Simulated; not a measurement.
**GePH₃ (triplet): correlated methods under varied settings at a displaced geometry (v1)**

Aim: run GePH₃ (triplet) at one geometry under a spread of methods and options, and see what each costs and gives.

Computed with an electronic-structure code, Gaussian basis. Level: the settings change from run to run.

29 further runs of the same task are left out: 2 for a known fault of the program, 16 that didn't finish, 11 set aside as unsound or not needed.

## (1) The system

The geometry is a PBE0/def2-TZVP stationary point (not a proven minimum) with its atoms shifted at random (size 0.040 Å). No spin-orbit coupling is included. The filled d shell of Ge may be among the frozen orbitals whatever the setting's name suggests; the logs give the count.

5 atoms, charge 0, spin multiplicity 3.

Atoms are counted from 1 here; the program's logs count them from 0.

Bond lengths: Ge1–P2 2.311 Å, Ge1–H3 1.565 Å, Ge1–H4 1.549 Å, Ge1–H5 1.638 Å. Angles: P2–Ge1–H3 108.3°, P2–Ge1–H4 112.2°, P2–Ge1–H5 112.1°, H3–Ge1–H4 111.5°, H3–Ge1–H5 106.0°, H4–Ge1–H5 106.6°.

## (2) MRCISD+Q(4,6)/6-31G

Input file in.yaml:

```yaml
crystal:
  periodic: [false, false, false]
  atoms:
    - {symbol: Ge, position_ang: [-0.655235, -0.000309, 0.005569]}
    - {symbol: P, position_ang: [1.655732, 0.000480, -0.008688]}
    - {symbol: H, position_ang: [-1.147588, 1.484516, -0.045156]}
    - {symbol: H, position_ang: [-1.232793, -0.748603, 1.233050]}
    - {symbol: H, position_ang: [-1.278568, -0.728410, -1.322241]}
basis:
  gaussian: {orbitals: 6-31G}
magnetization: {spin_polarized: false, initial_magnetization: 2}
hamiltonian: {pseudopotentials: {relativity: none}}
correlation: {method: fic_mrcisd_q, electrons: outside_noble_gas, active_space: {window: {electrons: 4, orbitals: 6}}}
```

Run with:

```bash
$ dft run in.yaml --threads 1 --pin off --events-out ev --progress --plain --max-ram 2393MiB
```

Output:

```text
Functional definition: HF
  name "HF"
  cite "Fock, Z. Phys. 61, 126 (1930) doi:10.1007/BF01340294"
  parent pbe
[...]
486 factors; integrals over basis functions are off by at most 3.8e-4 eV
[...]
mean field -65781.48548085 eV, -2417.4250031288 hartree, gradient 1.2e-6 eV, S^2 2.000000; 0 other end points of the search recorded, 0 dependent functions left out
reference -65781.48548085 eV, -2417.4250031288 hartree; 26, 24 occupied and 22, 24 virtual orbitals, 486 factors
state -65782.00492231 eV, -2417.4440922504 hartree
contracted CI cycle   1: correlation 0.00000000 eV, 0.0000000000 hartree, residual 1.03e1 eV
contracted CI cycle   2: correlation -2.28168718 eV, -0.0838504574 hartree, residual 2.26e0 eV
contracted CI cycle   3: correlation -2.38688737 eV, -0.0877164928 hartree, residual 6.81e-1 eV
contracted CI cycle   4: correlation -2.39589888 eV, -0.0880476598 hartree, residual 1.89e-1 eV
contracted CI cycle   5: correlation -2.39669350 eV, -0.0880768616 hartree, residual 7.13e-2 eV
contracted CI cycle   6: correlation -2.39680082 eV, -0.0880808057 hartree, residual 2.77e-2 eV
contracted CI cycle   7: correlation -2.39681766 eV, -0.0880814245 hartree, residual 1.05e-2 eV
contracted CI cycle   8: correlation -2.39682027 eV, -0.0880815203 hartree, residual 4.30e-3 eV
contracted CI cycle   9: correlation -2.39682069 eV, -0.0880815359 hartree, residual 1.96e-3 eV
contracted CI cycle  10: correlation -2.39682078 eV, -0.0880815391 hartree, residual 8.91e-4 eV
state -65782.00492231 eV, -2417.4440922504 hartree; corrected -65784.56747556 eV, -2417.5382643454 hartree
state -65781.97866008 eV, -2417.4431271313 hartree
contracted CI cycle   1: correlation 0.00000000 eV, 0.0000000000 hartree, residual 1.06e1 eV
contracted CI cycle   2: correlation -2.30307885 eV, -0.0846365866 hartree, residual 2.23e0 eV
contracted CI cycle   3: correlation -2.42290480 eV, -0.0890401092 hartree, residual 6.24e-1 eV
contracted CI cycle   4: correlation -2.43154082 eV, -0.0893574770 hartree, residual 1.61e-1 eV
contracted CI cycle   5: correlation -2.43219756 eV, -0.0893816116 hartree, residual 5.22e-2 eV
contracted CI cycle   6: correlation -2.43226800 eV, -0.0893842003 hartree, residual 1.64e-2 eV
contracted CI cycle   7: correlation -2.43227459 eV, -0.0893844427 hartree, residual 4.89e-3 eV
contracted CI cycle   8: correlation -2.43227519 eV, -0.0893844644 hartree, residual 1.48e-3 eV
state -65781.97866008 eV, -2417.4431271313 hartree; corrected -65784.57640785 eV, -2417.5385926010 hartree
state -65781.97866008 eV, -2417.4431271313 hartree; corrected -65784.57640785 eV, -2417.5385926010 hartree
the orbitals are reached from a further start. From the first start the search ends at -65782.00491886 eV, -2417.4440921238 hartree
WARN: the results are in doubt because another end's mean lies 0.026 eV lower, and its corrected mean 0.009 eV higher
Total energy: -65784.57640785 eV, -2417.5385926010 hartree
In doubt: another end's mean lies 0.026 eV lower, and its corrected mean 0.009 eV higher
```

Wall time 18 s (1 thread of Intel Xeon at 2.50GHz, shared host).

From the report: 225 determinants; active occupations 1.97, 1.00, 1.00, 0.03, 0.00, 0.00. The program marks this result as in doubt; its last lines say why.

## (3) CCSD on ROHF/6-31G

in.yaml, as its differences from that of step 2:

```diff
@@ -11,3 +11,5 @@
 magnetization: {spin_polarized: false, initial_magnetization: 2}
-hamiltonian: {pseudopotentials: {relativity: none}}
-correlation: {method: fic_mrcisd_q, electrons: outside_noble_gas, active_space: {window: {electrons: 4, orbitals: 6}}}
+correlation: {method: ccsd, electrons: outside_noble_gas}
+accuracy: high
+scf: {omitted_lower_state_checks: [cluster_reference]}
+output: {forces: true}
```

Same command.

Output, shortened:

```text
Functional definition: HF
  name "HF"
  cite "Fock, Z. Phys. 61, 126 (1930) doi:10.1007/BF01340294"
  parent pbe
[...]
919 factors; integrals over basis functions are off by at most 4.7e-9 eV
[...]
mean field -65781.48600503 eV, -2417.4250223922 hartree, gradient 1.7e-8 eV, S^2 2.000000; 0 other end points of the search recorded, 0 dependent functions left out
19 core orbitals not correlated: weight in the atoms' cores, before any rotation towards them, 0.998 or more for the frozen orbitals, at most 0.001 for the correlated occupied ones
reference -65781.48600503 eV, -2417.4250223922 hartree; 7, 5 occupied and 22, 24 virtual orbitals, 919 factors
second order -2.21385742 eV of doubles, -0.03764832 eV of singles
cycle   1  -2.76086391 eV  change   -5.1e-1 eV  update   6.6e-2
[...]
cycle  24  -3.02655603 eV  change  -7.0e-11 eV  update   1.3e-9
[...]
Total energy: -65784.51256106 eV, -2417.5362462747 hartree
Atom 0 at    -0.655235    -0.000309     0.005569 Å, force    -1.616148    -0.261238    -1.019452 eV/Å
Atom 1 at     1.655732     0.000480    -0.008688 Å, force     1.276641    -0.057344    -0.010363 eV/Å
Atom 2 at    -1.147588     1.484516    -0.045156 Å, force    -0.041770    -0.046875     0.111893 eV/Å
Atom 3 at    -1.232793    -0.748603     1.233050 Å, force    -0.046995    -0.009399     0.191745 eV/Å
Atom 4 at    -1.278568    -0.728410    -1.322241 Å, force     0.428273     0.374856     0.726177 eV/Å
Dipole moment:    -0.197925     0.001621     0.042947 e Å
Checks for a lower state left out: cluster_reference
```

It took 15 s on 1 thread of Intel Xeon at 2.50GHz, shared host.

From the report: correlation -3.0266 eV; T1 0.017; largest double amplitude 0.05.

## (4) MP2 on ROHF/cc-pVDZ

in.yaml, as its differences from that of step 3:

```diff
@@ -9,7 +9,5 @@
 basis:
-  gaussian: {orbitals: 6-31G}
+  gaussian: {orbitals: cc-pVDZ}
 magnetization: {spin_polarized: false, initial_magnetization: 2}
-correlation: {method: ccsd, electrons: outside_noble_gas}
-accuracy: high
-scf: {omitted_lower_state_checks: [cluster_reference]}
-output: {forces: true}
+correlation: {method: mp2, electrons: outside_noble_gas}
+scf: {lower_state_search: light}
```

Same command.

Output:

```text
Functional definition: HF
  name "HF"
  cite "Fock, Z. Phys. 61, 126 (1930) doi:10.1007/BF01340294"
  parent pbe
  exchange = exact_x
  correlation = 0
647 factors; integrals over basis functions are off by at most 9.5e-4 eV
mean field evaluation 1: about -65790.3415 eV, gradient 9.7e0 eV
mean field evaluation 2: about -65790.3452 eV, gradient 9.7e0 eV
mean field evaluation 4: about -65791.2307 eV, gradient 7.2e-1 eV
mean field evaluation 8: about -65791.2339 eV, gradient 2.2e-4 eV
mean field -65791.23390021 eV, -2417.7832509326 hartree, gradient 7.2e-7 eV, S^2 2.000000; 0 other end points of the search recorded, 0 dependent functions left out
mean field evaluation 16: about -65791.3888 eV, gradient 2.9e-1 eV
19 core orbitals not correlated: weight in the atoms' cores, before any rotation towards them, 0.999 or more for the frozen orbitals, at most 0.000 for the correlated occupied ones
reference -65791.23390021 eV, -2417.7832509326 hartree; 7, 5 occupied and 34, 36 virtual orbitals, 647 factors
second order -4.86323681 eV of doubles, -0.08988433 eV of singles
Total energy: -65796.18702134 eV, -2417.9652747769 hartree
```

Wall time 5.5 s (1 thread of Intel Xeon at 2.50GHz, shared host).

## (5) HF/cc-pVDZ

in.yaml, as its differences from that of step 4:

```diff
@@ -9,5 +9,6 @@
 basis:
-  gaussian: {orbitals: cc-pVDZ}
-magnetization: {spin_polarized: false, initial_magnetization: 2}
-correlation: {method: mp2, electrons: outside_noble_gas}
-scf: {lower_state_search: light}
+  gaussian: {orbitals: cc-pVDZ, point_charges: [{charge: 0.50, position_ang: [5.390, 0.037, -0.994]}]}
+magnetization: {spin_polarized: true, initial_magnetization: 2}
+hamiltonian: {xc: hf}
+accuracy: high
+output: {orbitals: {seedname: orbitals}}
```

The command is unchanged.

Output:

```text
Functional definition: HF
  name "HF"
  cite "Fock, Z. Phys. 61, 126 (1930) doi:10.1007/BF01340294"
  parent pbe
  exchange = exact_x
  correlation = 0
1310 factors; integrals over basis functions are off by at most 4.4e-9 eV
mean field evaluation 1: about -65790.4508 eV, gradient 8.2e0 eV
mean field evaluation 2: about -65790.4606 eV, gradient 8.2e0 eV
mean field evaluation 4: about -65791.4864 eV, gradient 1.0e0 eV
mean field evaluation 8: about -65791.5022 eV, gradient 4.7e-4 eV
mean field -65791.50217530 eV, -2417.7931098602 hartree, gradient 1.1e-8 eV, S^2 2.019525; 0 other end points of the search recorded, 0 dependent functions left out
reference -65791.50217530 eV, -2417.7931098602 hartree; 26, 24 occupied and 34, 36 virtual orbitals, 1310 factors
Total energy: -65791.50217530 eV, -2417.7931098602 hartree
```

Run time: 7.5 s. Hardware: 1 thread of Intel Xeon at 2.50GHz, shared host.

From the report: ⟨S²⟩ of the determinant 2.020 (pure triplet: 2.00).

## (6) CASSCF(12,7)/cc-pVDZ

Input file in.yaml:

```yaml
crystal:
  periodic: [false, false, false]
  atoms:
    - {symbol: Ge, position_ang: [-0.655235, -0.000309, 0.005569]}
    - {symbol: P, position_ang: [1.655732, 0.000480, -0.008688]}
    - {symbol: H, position_ang: [-1.147588, 1.484516, -0.045156]}
    - {symbol: H, position_ang: [-1.232793, -0.748603, 1.233050]}
    - {symbol: H, position_ang: [-1.278568, -0.728410, -1.322241]}
basis:
  gaussian: {orbitals: cc-pVDZ}
magnetization: {spin_polarized: false, initial_magnetization: 2}
correlation: {active_space: {window: {electrons: 12, orbitals: 7}}}
scf: {lower_state_search: full}
output: {forces: true}
```

Same command.

Output, shortened:

```text
Functional definition: HF
  name "HF"
  cite "Fock, Z. Phys. 61, 126 (1930) doi:10.1007/BF01340294"
  parent pbe
[...]
647 factors; integrals over basis functions are off by at most 9.5e-4 eV
[...]
mean field -65791.23390021 eV, -2417.7832509326 hartree, gradient 7.2e-7 eV, S^2 2.000000; 5 other end points of the search recorded, 0 dependent functions left out
reference -65791.23390021 eV, -2417.7832509326 hartree; 26, 24 occupied and 34, 36 virtual orbitals, 647 factors
state -65791.23500003 eV, -2417.7832913504 hartree
[...]
Total energy: -65791.23500003 eV, -2417.7832913504 hartree
Atom 0 at    -0.655235    -0.000309     0.005569 Å, force    -1.357011    -0.267218    -1.155956 eV/Å
Atom 1 at     1.655732     0.000480    -0.008688 Å, force     0.428373    -0.073198    -0.006538 eV/Å
Atom 2 at    -1.147588     1.484516    -0.045156 Å, force     0.111203    -0.465502     0.152706 eV/Å
Atom 3 at    -1.232793    -0.748603     1.233050 Å, force     0.145399     0.211152    -0.128539 eV/Å
Atom 4 at    -1.278568    -0.728410    -1.322241 Å, force     0.672037     0.594766     1.138327 eV/Å
Dipole moment:    -0.096121     0.003807     0.047630 e Å
```

It took 17 s on 1 thread of Intel Xeon at 2.50GHz, shared host.

From the report: 49 determinants; active occupations 2.00, 2.00, 2.00, 2.00, 2.00, 1.00, 1.00.

## (7) HF/6-31G*

in.yaml, as its differences from that of step 6:

```diff
@@ -9,6 +9,6 @@
 basis:
-  gaussian: {orbitals: cc-pVDZ}
+  gaussian: {orbitals: "6-31G*"}
 magnetization: {spin_polarized: false, initial_magnetization: 2}
-correlation: {active_space: {window: {electrons: 12, orbitals: 7}}}
-scf: {lower_state_search: full}
-output: {forces: true}
+hamiltonian: {xc: hf}
+scf: {lower_state_search: off}
+output: {orbitals: {seedname: orbitals}}
```

Same command.

Output:

```text
Functional definition: HF
  name "HF"
  cite "Fock, Z. Phys. 61, 126 (1930) doi:10.1007/BF01340294"
  parent pbe
  exchange = exact_x
  correlation = 0
these checks for a lower state are left out or cut short: stability, starts, cluster_reference, orbital_swaps, neighbouring_geometries, increment
571 factors; integrals over basis functions are off by at most 8.5e-4 eV
mean field evaluation 1: about -65782.7484 eV, gradient 9.7e0 eV
mean field evaluation 2: about -65782.7648 eV, gradient 9.7e0 eV
mean field evaluation 4: about -65783.6454 eV, gradient 1.8e0 eV
mean field evaluation 8: about -65783.6508 eV, gradient 2.7e-4 eV
mean field -65783.65076846 eV, -2417.5045759808 hartree, gradient 3.2e-6 eV, S^2 2.000000; 0 other end points of the search recorded, 0 dependent functions left out
reference -65783.65076846 eV, -2417.5045759808 hartree; 26, 24 occupied and 34, 36 virtual orbitals, 571 factors
Total energy: -65783.65076846 eV, -2417.5045759808 hartree
Checks for a lower state left out: stability, starts, cluster_reference, orbital_swaps, neighbouring_geometries, increment
```

Run time: 2.2 s. Hardware: 1 thread of Intel Xeon at 2.50GHz, shared host.

## (8) CCSD(T) on ROHF/STO-3G

in.yaml, as its differences from that of step 7:

```diff
@@ -9,6 +9,5 @@
 basis:
-  gaussian: {orbitals: "6-31G*"}
+  gaussian: {orbitals: STO-3G}
 magnetization: {spin_polarized: false, initial_magnetization: 2}
-hamiltonian: {xc: hf}
-scf: {lower_state_search: off}
-output: {orbitals: {seedname: orbitals}}
+correlation: {method: ccsd_t, electrons: outside_noble_gas}
+accuracy: high
```

Launched as before.

Output, shortened:

```text
Functional definition: HF
  name "HF"
  cite "Fock, Z. Phys. 61, 126 (1930) doi:10.1007/BF01340294"
  parent pbe
[...]
451 factors; integrals over basis functions are off by at most 3.2e-9 eV
[...]
mean field -65045.65958977 eV, -2390.3839003924 hartree, gradient 2.0e-8 eV, S^2 2.000000; 0 other end points of the search recorded, 0 dependent functions left out
[...]
19 core orbitals not correlated, not the lowest: weight in the atoms' cores, before any rotation towards them, 0.683 or more for the frozen orbitals, at most 0.303 for the correlated occupied ones
reference -65045.65958977 eV, -2390.3839003924 hartree; 7, 5 occupied and 4, 6 virtual orbitals, 451 factors
second order -1.26872127 eV of doubles, -0.03528139 eV of singles
cycle   1  -1.73435845 eV  change   -4.3e-1 eV  update   6.0e-2
[...]
cycle  21  -1.99526377 eV  change    1.1e-9 eV  update   1.3e-9
perturbative correction -0.01631414 eV, -0.0005995337 hartree
Total energy: -65047.67116768 eV, -2390.4578245171 hartree
```

Run time: 2.3 s. Hardware: 1 thread of Intel Xeon at 2.50GHz, shared host.

From the report: correlation -2.0116 eV; T1 0.014; largest double amplitude 0.09.

## (9) CCSD(T) on UHF/6-31G*

in.yaml, as its differences from that of step 8:

```diff
@@ -9,5 +9,6 @@
 basis:
-  gaussian: {orbitals: STO-3G}
-magnetization: {spin_polarized: false, initial_magnetization: 2}
+  gaussian: {orbitals: "6-31G*", fitting: {mean_field: def2-universal-jkfit}}
+magnetization: {spin_polarized: true, initial_magnetization: 2}
 correlation: {method: ccsd_t, electrons: outside_noble_gas}
 accuracy: high
+scf: {omitted_lower_state_checks: [cluster_reference]}
```

Same command.

Output, shortened:

```text
Functional definition: HF
  name "HF"
  cite "Fock, Z. Phys. 61, 126 (1930) doi:10.1007/BF01340294"
  parent pbe
[...]
448 factors; integrals over basis functions are off by at most 1.0e-1 eV
[...]
mean field -65783.79830094 eV, -2417.5099976997 hartree, gradient 1.7e-8 eV, S^2 2.017892; 0 other end points of the search recorded, 0 dependent functions left out
19 core orbitals not correlated: weight in the atoms' cores, before any rotation towards them, 1.000 or more for the frozen orbitals, at most 0.000 for the correlated occupied ones
reference -65783.79830094 eV, -2417.5099976997 hartree; 7, 5 occupied and 34, 36 virtual orbitals, 448 factors
second order -4.02613117 eV of doubles, -0.00000000 eV of singles
cycle   1  -4.75372534 eV  change   -7.3e-1 eV  update   7.3e-2
[...]
cycle  23  -5.08002105 eV  change    1.0e-9 eV  update  8.3e-10
perturbative correction -0.13700001 eV, -0.0050346573 hartree
Total energy: -65789.01532200 eV, -2417.7017196871 hartree
Checks for a lower state left out: cluster_reference
```

Run time: 7 s. Hardware: 1 thread of Intel Xeon at 2.50GHz, shared host.

From the report: ⟨S²⟩ of the determinant 2.018 (pure triplet: 2.00); correlation -5.2170 eV; T1 0.017; largest double amplitude 0.04.

## (10) BCCD on ROHF/cc-pVDZ

Input file in.yaml:

```yaml
crystal:
  periodic: [false, false, false]
  atoms:
    - {symbol: Ge, position_ang: [-0.655235, -0.000309, 0.005569]}
    - {symbol: P, position_ang: [1.655732, 0.000480, -0.008688]}
    - {symbol: H, position_ang: [-1.147588, 1.484516, -0.045156]}
    - {symbol: H, position_ang: [-1.232793, -0.748603, 1.233050]}
    - {symbol: H, position_ang: [-1.278568, -0.728410, -1.322241]}
basis:
  gaussian: {orbitals: cc-pVDZ}
magnetization: {spin_polarized: false, initial_magnetization: 2}
correlation: {method: bccd, electrons: outside_noble_gas}
output: {forces: true}
```

Same command.

Output, shortened:

```text
Functional definition: HF
  name "HF"
  cite "Fock, Z. Phys. 61, 126 (1930) doi:10.1007/BF01340294"
  parent pbe
[...]
647 factors; integrals over basis functions are off by at most 9.5e-4 eV
[...]
mean field -65791.23390021 eV, -2417.7832509326 hartree, gradient 7.2e-7 eV, S^2 2.000000; 1 other end points of the search recorded, 0 dependent functions left out
[...]
determinant -65791.23390021 eV, -2417.7832509326 hartree, with singles and doubles -65797.31381244 eV, -2418.0066835861 hartree
determinant -65788.59478310 eV, -2417.6862651676 hartree, with singles and doubles -65794.71634691 eV, -2417.9112284883 hartree
19 core orbitals not correlated: weight in the atoms' cores, before any rotation towards them, 0.999 or more for the frozen orbitals, at most 0.000 for the correlated occupied ones
reference -65791.23390021 eV, -2417.7832509326 hartree; 7, 5 occupied and 34, 36 virtual orbitals, 647 factors
second order -4.86323681 eV of doubles, -0.08988433 eV of singles
cycle   1  -6.07982795 eV  change    8.4e-5 eV  update   3.6e-3
[...]
cycle  10  -6.07819189 eV  change    1.7e-7 eV  update   1.1e-6
[...]
Total energy: -65797.31209210 eV, -2418.0066203646 hartree
Atom 0 at    -0.655235    -0.000309     0.005569 Å, force    -1.161903    -0.271736    -1.096288 eV/Å
Atom 1 at     1.655732     0.000480    -0.008688 Å, force     0.524896    -0.062055    -0.007583 eV/Å
Atom 2 at    -1.147588     1.484516    -0.045156 Å, force     0.035489    -0.304936     0.128885 eV/Å
Atom 3 at    -1.232793    -0.748603     1.233050 Å, force     0.046532     0.122645    -0.007893 eV/Å
Atom 4 at    -1.278568    -0.728410    -1.322241 Å, force     0.554987     0.516083     0.982879 eV/Å
Dipole moment:    -0.063605     0.003250     0.040126 e Å
```

Run time: 23 s. Hardware: 1 thread of Intel Xeon at 2.50GHz, shared host.

From the report: correlation -6.0782 eV; largest double amplitude 0.05.

## (11) All runs side by side

Where basis and cores are those of an earlier UCCSDT(Q)/cc-pVDZ run (-65797.5042 eV), and the state is the same kind, the miss against it is given. † marks a result that the program doubts.

```csv
level,correlated,functions,energy (eV),from UCCSDT(Q) (meV),time
"MRCISD+Q(4,6)/6-31G †",outside noble gas,48,-65784.5764,,18 s
CCSD on ROHF/6-31G,outside noble gas,48,-65784.5126,,15 s
MP2 on ROHF/cc-pVDZ,outside noble gas,60,-65796.1870,1317.2,5.5 s
HF/cc-pVDZ (beside a point charge),,60,-65791.5022,,7.5 s
"CASSCF(12,7)/cc-pVDZ",,60,-65791.2350,6269.2,17 s
HF/6-31G*,,60,-65783.6508,,2.2 s
CCSD(T) on ROHF/STO-3G,outside noble gas,30,-65047.6712,,2.3 s
CCSD(T) on UHF/6-31G*,outside noble gas,60,-65789.0153,,7 s
BCCD on ROHF/cc-pVDZ,outside noble gas,60,-65797.3121,192.1,23 s
```

## (12) Outcome

```
quantity                       value
    runs                           9
quickest            HF/6-31G*, 2.2 s
 slowest  BCCD on ROHF/cc-pVDZ, 23 s
```

Total energies in different bases, with other cores or another treatment of relativity can't be set against each other. BCCD on ROHF/cc-pVDZ took 11 times as long as HF/6-31G*; the jobs differ in more than the method. Among the correlated runs with a miss given, it spans +192 to +1317 meV. Hartree-Fock, CASSCF and CASCI lack dynamic correlation by design.
